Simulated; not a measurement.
# GaPNH+ (quartet): correlated methods under varied settings

Aim: run GaPNH+ (quartet) at one geometry under a spread of methods and options, and see what each costs and gives.

The runs use an electronic-structure code, Gaussian basis; the settings change from run to run.

35 further runs of the same task are left out: 8 for a known fault of the program, 9 that didn't finish, 18 set aside as unsound or not needed. Runs told in other sessions of the task aren't counted.

### Step 1. The system

The geometry is a PBE0/def2-TZVP stationary point (not a proven minimum) of the parent state, kept for this charge and spin. No spin-orbit coupling is included. The filled d shell of Ga may be among the frozen orbitals whatever the setting's name suggests.

4 atoms, charge 1, spin multiplicity 4.

Atoms are counted from 1 here; the program's logs count them from 0.

Bond lengths: Ga1–N3 1.927 Å, P2–N3 1.679 Å, N3–H4 1.015 Å. Angles: Ga1–N3–P2 122.2°, Ga1–N3–H4 121.1°, P2–N3–H4 116.7°.

### Step 2. MP2 on UHF/cc-pVDZ

in.yaml

```yaml
crystal:
  periodic: [false, false, false]
  atoms:
    - {symbol: Ga, position_ang: [0.000000, 0.068058, 1.074262]}
    - {symbol: P, position_ang: [0.000000, 0.224776, -2.080757]}
    - {symbol: N, position_ang: [0.000000, -0.712125, -0.687525]}
    - {symbol: H, position_ang: [0.000000, -1.719206, -0.815467]}
basis:
  gaussian: {orbitals: cc-pVDZ}
total_charge: 1
magnetization: {spin_polarized: true, initial_magnetization: 3}
hamiltonian: {pseudopotentials: {relativity: scalar}}
correlation: {method: mp2, electrons: outside_noble_gas}
```

On the command line:

```
dft run in.yaml --threads 1 --pin off --events-out ev --progress --plain --max-ram 2393MiB
```

The log of the run:

```text
Functional definition: HF
  name "HF"
  cite "Fock, Z. Phys. 61, 126 (1930) doi:10.1007/BF01340294"
  parent pbe
  exchange = exact_x
  correlation = 0
696 factors; integrals over basis functions are off by at most 1.4e-3 eV
mean field evaluation 1: about -63516.7249 eV, gradient 3.8e1 eV
mean field evaluation 2: about -63516.7302 eV, gradient 3.8e1 eV
mean field evaluation 4: about -63524.1419 eV, gradient 3.6e0 eV
mean field evaluation 8: about -63524.3418 eV, gradient 1.7e-1 eV
mean field evaluation 16: about -63524.0249 eV, gradient 9.8e-2 eV
mean field evaluation 32: about -63523.3090 eV, gradient 7.6e-2 eV
mean field evaluation 64: about -63523.3396 eV, gradient 4.7e-1 eV
mean field evaluation 96: about -63524.2934 eV, gradient 1.4e0 eV
mean field evaluation 128: about -63523.3049 eV, gradient 2.0e-1 eV
mean field evaluation 160: about -63522.8491 eV, gradient 4.8e0 eV
mean field -63524.34285323 eV, -2334.4765415102 hartree, gradient 3.3e-6 eV, S^2 3.797041; 16 other end points of the search recorded, 0 dependent functions left out
20 core orbitals not correlated: weight in the atoms' cores, before any rotation towards them, 0.971 or more for the frozen orbitals, at most 0.030 for the correlated occupied ones
reference -63524.34285323 eV, -2334.4765415102 hartree; 8, 5 occupied and 36, 39 virtual orbitals, 696 factors
second order -7.32346914 eV of doubles, -0.00000000 eV of singles
Total energy: -63531.66632237 eV, -2334.7456740371 hartree
Relativity: scalar
```

Run time: 15 s. Hardware: 1 thread of Arm Neoverse V1, shared host.

From the report: ⟨S²⟩ of the determinant 3.797 (pure quartet: 3.75).

### Step 3. MRCISD+Q(5,6)/STO-3G

in.yaml

```yaml
crystal:
  periodic: [false, false, false]
  atoms:
    - {symbol: Ga, position_ang: [0.000000, 0.068058, 1.074262]}
    - {symbol: P, position_ang: [0.000000, 0.224776, -2.080757]}
    - {symbol: N, position_ang: [0.000000, -0.712125, -0.687525]}
    - {symbol: H, position_ang: [0.000000, -1.719206, -0.815467]}
basis:
  gaussian: {orbitals: STO-3G}
total_charge: 1
magnetization: {spin_polarized: false, initial_magnetization: 3}
correlation: {method: fic_mrcisd_q, electrons: outside_noble_gas, active_space: {window: {electrons: 5, orbitals: 6}}}
scf: {lower_state_search: off}
```

The command is unchanged.

The log of the run, cut to the lines that bear on the results:

```text
Functional definition: HF
  name "HF"
  cite "Fock, Z. Phys. 61, 126 (1930) doi:10.1007/BF01340294"
  parent pbe
[...]
354 factors; integrals over basis functions are off by at most 3.3e-5 eV
[...]
mean field -62369.03849239 eV, -2292.0198893427 hartree, gradient 1.4e-6 eV, S^2 3.750000; 0 other end points of the search recorded, 0 dependent functions left out
reference -62369.03849239 eV, -2292.0198893427 hartree; 28, 25 occupied and 5, 8 virtual orbitals, 354 factors
state -62370.54058191 eV, -2292.0750901142 hartree
contracted CI cycle   1: correlation 0.00000000 eV, 0.0000000000 hartree, residual 1.13e1 eV
contracted CI cycle   2: correlation -2.63114918 eV, -0.0966929487 hartree, residual 2.75e0 eV
contracted CI cycle   3: correlation -2.85854595 eV, -0.1050496262 hartree, residual 7.49e-1 eV
contracted CI cycle   4: correlation -2.87909748 eV, -0.1058048809 hartree, residual 2.69e-1 eV
contracted CI cycle   5: correlation -2.88130656 eV, -0.1058860630 hartree, residual 8.54e-2 eV
contracted CI cycle   6: correlation -2.88153653 eV, -0.1058945143 hartree, residual 2.70e-2 eV
contracted CI cycle   7: correlation -2.88155885 eV, -0.1058953344 hartree, residual 8.26e-3 eV
contracted CI cycle   8: correlation -2.88156100 eV, -0.1058954136 hartree, residual 2.90e-3 eV
contracted CI cycle   9: correlation -2.88156127 eV, -0.1058954236 hartree, residual 1.04e-3 eV
state -62370.54058191 eV, -2292.0750901142 hartree; corrected -62373.66662283 eV, -2292.1899699992 hartree
Total energy: -62373.66662283 eV, -2292.1899699992 hartree
Checks for a lower state left out: stability, starts, cluster_reference, orbital_swaps, neighbouring_geometries, increment
```

Wall time 1.4 s (1 thread of Arm Neoverse V1, shared host).

From the report: 45 determinants; active occupations 1.80, 1.00, 1.00, 1.00, 0.20, 0.00.

### Step 4. CCSD(T) on UHF/cc-pVDZ

in.yaml

```yaml
crystal:
  periodic: [false, false, false]
  atoms:
    - {symbol: Ga, position_ang: [0.000000, 0.068058, 1.074262]}
    - {symbol: P, position_ang: [0.000000, 0.224776, -2.080757]}
    - {symbol: N, position_ang: [0.000000, -0.712125, -0.687525]}
    - {symbol: H, position_ang: [0.000000, -1.719206, -0.815467]}
basis:
  gaussian: {orbitals: cc-pVDZ}
total_charge: 1
magnetization: {spin_polarized: true, initial_magnetization: 3}
correlation: {method: ccsd_t, electrons: outside_noble_gas}
scf: {lower_state_search: off}
```

Launched as before.

The log of the run, cut to the lines that bear on the results:

```text
Functional definition: HF
  name "HF"
  cite "Fock, Z. Phys. 61, 126 (1930) doi:10.1007/BF01340294"
  parent pbe
[...]
696 factors; integrals over basis functions are off by at most 1.4e-3 eV
[...]
mean field -63094.63137349 eV, -2318.6849358985 hartree, gradient 2.4e-6 eV, S^2 3.794131; 0 other end points of the search recorded, 0 dependent functions left out
20 core orbitals not correlated: weight in the atoms' cores, before any rotation towards them, 0.978 or more for the frozen orbitals, at most 0.025 for the correlated occupied ones
reference -63094.63137349 eV, -2318.6849358985 hartree; 8, 5 occupied and 36, 39 virtual orbitals, 696 factors
second order -7.33260498 eV of doubles, -0.00000000 eV of singles
cycle   1  -7.63371841 eV  change   -3.0e-1 eV  update   1.0e-1
[...]
cycle  16  -8.10308503 eV  change   -6.1e-6 eV  update   6.8e-6
perturbative correction -0.31785663 eV, -0.0116810156 hartree
Total energy: -63103.05231515 eV, -2318.9943997966 hartree
Checks for a lower state left out: stability, starts, cluster_reference, orbital_swaps, neighbouring_geometries, increment
```

Run time: 2.3 s. Hardware: 1 thread of Arm Neoverse V1, shared host.

From the report: ⟨S²⟩ of the determinant 3.794 (pure quartet: 3.75); correlation -8.4209 eV; T1 0.043; largest double amplitude 0.04.

### Step 5. MP2 on UHF/cc-pVDZ

in.yaml, as its differences from that of step 4:

```diff
@@ -11,3 +11,3 @@
 magnetization: {spin_polarized: true, initial_magnetization: 3}
-correlation: {method: ccsd_t, electrons: outside_noble_gas}
-scf: {lower_state_search: off}
+correlation: {method: mp2, electrons: outside_noble_gas}
+output: {forces: true}
```

Launched as before.

The log of the run, cut to the lines that bear on the results:

```text
Functional definition: HF
  name "HF"
  cite "Fock, Z. Phys. 61, 126 (1930) doi:10.1007/BF01340294"
  parent pbe
[...]
696 factors; integrals over basis functions are off by at most 1.4e-3 eV
[...]
mean field -63094.63137349 eV, -2318.6849358985 hartree, gradient 2.4e-6 eV, S^2 3.794131; 17 other end points of the search recorded, 0 dependent functions left out
20 core orbitals not correlated: weight in the atoms' cores, before any rotation towards them, 0.978 or more for the frozen orbitals, at most 0.025 for the correlated occupied ones
reference -63094.63137349 eV, -2318.6849358985 hartree; 8, 5 occupied and 36, 39 virtual orbitals, 696 factors
second order -7.33260498 eV of doubles, -0.00000000 eV of singles
[...]
Total energy: -63101.96397847 eV, -2318.9544041614 hartree
Atom 0 at     0.000000     0.068058     1.074262 Å, force     0.000000    -0.986752    -2.129410 eV/Å
Atom 1 at     0.000000     0.224776    -2.080757 Å, force     0.000000     1.562799    -2.115346 eV/Å
Atom 2 at     0.000000    -0.712125    -0.687525 Å, force    -0.000000     0.188879     4.071262 eV/Å
Atom 3 at     0.000000    -1.719206    -0.815467 Å, force     0.000000    -0.764926     0.173493 eV/Å
Dipole moment:     0.000000    -0.120748     0.824775 e Å
```

Wall time 14 s (1 thread of Arm Neoverse V1, shared host).

From the report: ⟨S²⟩ of the determinant 3.794 (pure quartet: 3.75).

### Step 6. NEVPT2(5,8)/STO-3G

in.yaml

```yaml
crystal:
  periodic: [false, false, false]
  atoms:
    - {symbol: Ga, position_ang: [0.000000, 0.068058, 1.074262]}
    - {symbol: P, position_ang: [0.000000, 0.224776, -2.080757]}
    - {symbol: N, position_ang: [0.000000, -0.712125, -0.687525]}
    - {symbol: H, position_ang: [0.000000, -1.719206, -0.815467]}
basis:
  gaussian: {orbitals: STO-3G}
total_charge: 1
magnetization: {spin_polarized: false, initial_magnetization: 3}
correlation: {method: sc_nevpt2, electrons: outside_noble_gas, active_space: {window: {electrons: 5, orbitals: 8}}}
accuracy: high
```

The command is unchanged.

The log of the run, cut to the lines that bear on the results:

```text
Functional definition: HF
  name "HF"
  cite "Fock, Z. Phys. 61, 126 (1930) doi:10.1007/BF01340294"
  parent pbe
[...]
513 factors; integrals over basis functions are off by at most 1.5e-8 eV
[...]
mean field -62369.37347364 eV, -2292.0321996764 hartree, gradient 6.8e-8 eV, S^2 3.750000; 20 other end points of the search recorded, 0 dependent functions left out
reference -62369.37347364 eV, -2292.0321996764 hartree; 28, 25 occupied and 5, 8 virtual orbitals, 513 factors
state -62370.55348037 eV, -2292.0755641240 hartree
state -62370.55348037 eV, -2292.0755641240 hartree; corrected -62372.90847409 eV, -2292.1621085468 hartree
state -62369.85057714 eV, -2292.0497329067 hartree
state -62369.85057714 eV, -2292.0497329067 hartree; corrected -62372.47173194 eV, -2292.1460585691 hartree
state -62370.55348037 eV, -2292.0755641240 hartree; corrected -62372.90847409 eV, -2292.1621085468 hartree
state -62369.85093853 eV, -2292.0497461877 hartree
state -62369.85093853 eV, -2292.0497461877 hartree; corrected -62372.68647343 eV, -2292.1539501730 hartree
state -62370.55348037 eV, -2292.0755641240 hartree; corrected -62372.90847409 eV, -2292.1621085468 hartree
Total energy: -62372.90847409 eV, -2292.1621085468 hartree
```

It took 33 s on 1 thread of Arm Neoverse V1, shared host.

From the report: 280 determinants; active occupations 1.81, 1.00, 1.00, 1.00, 0.20, 0.00, 0.00, 0.00.

### Step 7. The runs in one table

Where basis and cores are those of an earlier UCCSDT(Q)/cc-pVDZ run (-63103.1384 eV), and the records show the same count of frozen orbitals and kind of state, the miss against it is given; a blank cell means that this couldn't be shown.

| level | correlated | functions | energy (eV) | from UCCSDT(Q) (meV) | time |
| --- | --- | --- | --- | --- | --- |
| MP2 on UHF/cc-pVDZ (relativity set) | outside noble gas | 64 | -63531.6663 |  | 15 s |
| MRCISD+Q(5,6)/STO-3G | outside noble gas | 33 | -62373.6666 |  | 1.4 s |
| CCSD(T) on UHF/cc-pVDZ | outside noble gas | 64 | -63103.0523 | 86.1 | 2.3 s |
| MP2 on UHF/cc-pVDZ | outside noble gas | 64 | -63101.9640 | 1174.4 | 14 s |
| NEVPT2(5,8)/STO-3G | outside noble gas | 33 | -62372.9085 |  | 33 s |

### Step 8. Results

```
quantity                        value
    runs                            5
quickest  MRCISD+Q(5,6)/STO-3G, 1.4 s
 slowest     NEVPT2(5,8)/STO-3G, 33 s
```

Total energies in different bases, with other cores or another treatment of relativity can't be set against each other. «valence» and «outside noble gas» are the program's key words; the logs give how many orbitals each freezes, and for Ga to Kr the 3d shell needn't follow the word's plain sense. NEVPT2(5,8)/STO-3G took 24 times as long as MRCISD+Q(5,6)/STO-3G; the jobs differ in more than the method. Among the correlated runs with a miss given, it spans +86 to +1174 meV.
